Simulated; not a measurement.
# C2H6Cl2Ti: a short trajectory

What does C2H6Cl2Ti do in its first 50 fs at constant energy, with the temperature set to 1500 K?

The runs use an electronic-structure code, Gaussian basis; r2SCAN/def2-SVP with D3(BJ) with three-body dispersion.

### Step 1. The geometry

The structure was relaxed beforehand with PBE0-D4 in a triple-zeta def2 set.

SMILES `[CH3][Ti]([CH3])([Cl])[Cl]`, 11 atoms, charge 0, spin multiplicity 1.

Atoms are counted from 1 here; the program's logs count them from 0.

Bond lengths: C1–Ti2 2.034 Å, C1–H6 1.094 Å, C1–H7 1.095 Å, C1–H8 1.094 Å, Ti2–C3 2.034 Å, Ti2–Cl4 2.193 Å, Ti2–Cl5 2.193 Å, C3–H9 1.095 Å, C3–H10 1.094 Å, C3–H11 1.094 Å. Angles: Ti2–C1–H6 109.2°, Ti2–C1–H7 109.1°, Ti2–C1–H8 109.2°, H6–C1–H7 109.6°, H6–C1–H8 110.1°, H7–C1–H8 109.6°, C1–Ti2–C3 104.0°, C1–Ti2–Cl4 108.3°, C1–Ti2–Cl5 108.3°, C3–Ti2–Cl4 108.3°, C3–Ti2–Cl5 108.3°, Cl4–Ti2–Cl5 118.6°, Ti2–C3–H9 109.1°, Ti2–C3–H10 109.2°, Ti2–C3–H11 109.2°, H9–C3–H10 109.6°, H9–C3–H11 109.6°, H10–C3–H11 110.1°.

### Step 2. Dynamics

File in.yaml:

```yaml
crystal:
  periodic: [false, false, false]
  atoms:
    - {symbol: C, position_ang: [-1.618774, 0.229348, 0.241961]}
    - {symbol: Ti, position_ang: [0.218683, 0.553523, -0.568938]}
    - {symbol: C, position_ang: [1.411668, -0.814770, 0.349459]}
    - {symbol: Cl, position_ang: [0.125852, 0.064118, -2.704522]}
    - {symbol: Cl, position_ang: [0.888155, 2.557280, 0.019019]}
    - {symbol: H, position_ang: [-1.568476, 0.388592, 1.323589]}
    - {symbol: H, position_ang: [-2.334262, 0.930249, -0.199382]}
    - {symbol: H, position_ang: [-1.931046, -0.797485, 0.027693]}
    - {symbol: H, position_ang: [2.432851, -0.713030, -0.031074]}
    - {symbol: H, position_ang: [1.402474, -0.634155, 1.428854]}
    - {symbol: H, position_ang: [1.038175, -1.820669, 0.133841]}
basis:
  gaussian: {orbitals: def2-SVP}
hamiltonian: {xc: {name: r2SCAN}, dispersion: d3bjatm}
md: {timestep: 1 fs, n_steps: 50, ensemble: nve, temperature: 1500, initial_velocities: maxwell_boltzmann, seed: 709}
```

Launch:

```sh
> dft run in.yaml --threads 4 --pin off --events-out ev --progress --plain --max-ram 11315MiB
```

Output (excerpt; [...] marks lines left out):

```text
Functional definition: r2SCAN
  name "r2SCAN"
  cite "Furness, Kaplan, Ning, Perdew & Sun, J. Phys. Chem. Lett. 11, 8208 (2020) doi:10.1021/acs.jpclett.0c02405"
  cite "Furness, Kaplan, Ning, Perdew & Sun, J. Phys. Chem. Lett. 11, 9248 (2020) doi:10.1021/acs.jpclett.0c03077"
  parent r2scan
[...]
1434 factors; their error is unknown
[...]
mean field -50320.45204689 eV, -1849.2425042956 hartree, gradient 5.6e-6 eV, S^2 0.000000; 0 other end points of the search recorded, 0 dependent functions left out
[...]
reference -50320.45208258 eV, -1849.2425056075 hartree; 37, 37 occupied and 88, 88 virtual orbitals, 1434 factors
md step     0: t =     0.00 fs  T =  1500.0 K  F+E_penalty+E_count = -50320.54188003 eV  E_kin = 1.745010 eV  conserved = -50318.79687004 eV  (32 SCF iters)
[...]
md step    12: t =    12.00 fs  T =  1150.3 K  F+E_penalty+E_count = -50320.11313764 eV  E_kin = 1.338142 eV  conserved = -50318.77499586 eV  (34 SCF iters, 3 dispersion substeps)
[...]
md step    24: t =    24.00 fs  T =   840.6 K  F+E_penalty+E_count = -50319.74641827 eV  E_kin = 0.977940 eV  conserved = -50318.76847784 eV  (34 SCF iters, 3 dispersion substeps)
[...]
md step    36: t =    36.00 fs  T =   927.0 K  F+E_penalty+E_count = -50319.86589332 eV  E_kin = 1.078422 eV  conserved = -50318.78747099 eV  (33 SCF iters, 3 dispersion substeps)
[...]
md step    48: t =    48.00 fs  T =   846.8 K  F+E_penalty+E_count = -50319.77822904 eV  E_kin = 0.985086 eV  conserved = -50318.79314268 eV  (34 SCF iters, 3 dispersion substeps)
[...]
md step    49: t =    49.00 fs  T =   696.6 K  F+E_penalty+E_count = -50319.59038097 eV  E_kin = 0.810331 eV  conserved = -50318.78004992 eV  (34 SCF iters, 3 dispersion substeps)
[...]
md step    50: t =    50.00 fs  T =   496.4 K  F+E_penalty+E_count = -50319.34143743 eV  E_kin = 0.577489 eV  conserved = -50318.76394892 eV  (36 SCF iters, 3 dispersion substeps)
Total energy: -50319.34147252 eV, -1849.2016914403 hartree
Atom 0 at    -1.595339     0.784357     0.244854 Å, force    -0.032962    -4.687202     3.825796 eV/Å
Atom 1 at     0.315503     0.377166    -0.585103 Å, force    -0.758972     0.827304     1.149501 eV/Å
Atom 2 at     1.640243    -0.857855     0.470393 Å, force    -0.556828     1.586799     0.646365 eV/Å
Atom 3 at     0.080662     0.142277    -2.726358 Å, force     0.073401    -0.240369    -0.328144 eV/Å
Atom 4 at     0.689944     2.474112    -0.002582 Å, force     0.967560     0.096443    -0.295530 eV/Å
Atom 5 at    -1.262995     0.847133     1.419187 Å, force    -0.615092     0.158532    -2.516343 eV/Å
Atom 6 at    -1.715532     1.729654    -0.145309 Å, force    -0.919777     2.541121    -0.865102 eV/Å
Atom 7 at    -2.560320     0.107838     0.297108 Å, force     1.778638     1.115695    -0.641794 eV/Å
Atom 8 at     2.081474    -0.005006     1.159401 Å, force    -0.678475    -1.734179    -0.945603 eV/Å
Atom 9 at     1.059221    -1.655887     1.018438 Å, force     0.720648     0.549137    -0.258716 eV/Å
Atom 10 at     2.397382    -1.219311    -0.245515 Å, force     0.021860    -0.213282     0.229570 eV/Å
Dipole moment:     0.037526    -0.348154     0.226117 e Å
```

Run time: 86 s. Hardware: 4 threads of Intel Xeon 6975P-C, shared host.

### Step 3. The trajectory

Every 4 steps, with energies from the start:

```csv
time (fs),T (K),potential (meV),conserved (meV),C1–H6 (Å)
0.0,1500,0.0,0.00,1.094
4.0,1035,560.7,19.51,1.088
8.0,816,832.9,36.56,1.207
12.0,1150,428.7,21.87,1.024
16.0,898,717.9,17.41,1.152
20.0,747,899.0,22.50,1.155
24.0,841,795.5,28.39,1.022
28.0,693,963.1,23.94,1.211
32.0,803,821.2,10.05,1.097
36.0,927,676.0,9.40,1.089
40.0,405,1309.4,35.09,1.222
44.0,505,1178.8,21.64,1.038
48.0,847,763.7,3.73,1.136
```

Positions (Å) and forces (eV/Å) at 50.0 fs:

```xyz
11

C    -1.595    0.784    0.245   -0.033   -4.687    3.826
Ti    0.316    0.377   -0.585   -0.759    0.827    1.150
C     1.640   -0.858    0.470   -0.557    1.587    0.646
Cl    0.081    0.142   -2.726    0.073   -0.240   -0.328
Cl    0.690    2.474   -0.003    0.968    0.096   -0.296
H    -1.263    0.847    1.419   -0.615    0.159   -2.516
H    -1.716    1.730   -0.145   -0.920    2.541   -0.865
H    -2.560    0.108    0.297    1.779    1.116   -0.642
H     2.081   -0.005    1.159   -0.678   -1.734   -0.946
H     1.059   -1.656    1.018    0.721    0.549   -0.259
H     2.397   -1.219   -0.246    0.022   -0.213    0.230
```

### Step 4. Summary of results

| quantity | value |
| --- | --- |
| length | 50 steps of 1.0 fs |
| temperature, first and last frame | 1500, 496 K |
| temperature, second half | mean 686 K, from 405 to 952 K |
| swing of the potential | 1309 meV |
| largest change of the conserved energy | 39.11 meV |
| range of C1–H6 | 1.012 to 1.222 Å |

In words: The conserved energy moves by 39.11 meV, 3.0 % of the potential's swing, so the step is short enough for this stretch. C1–H6 swings most, by 0.21 Å; no bond breaks. A run of 50 fs gives no averages.
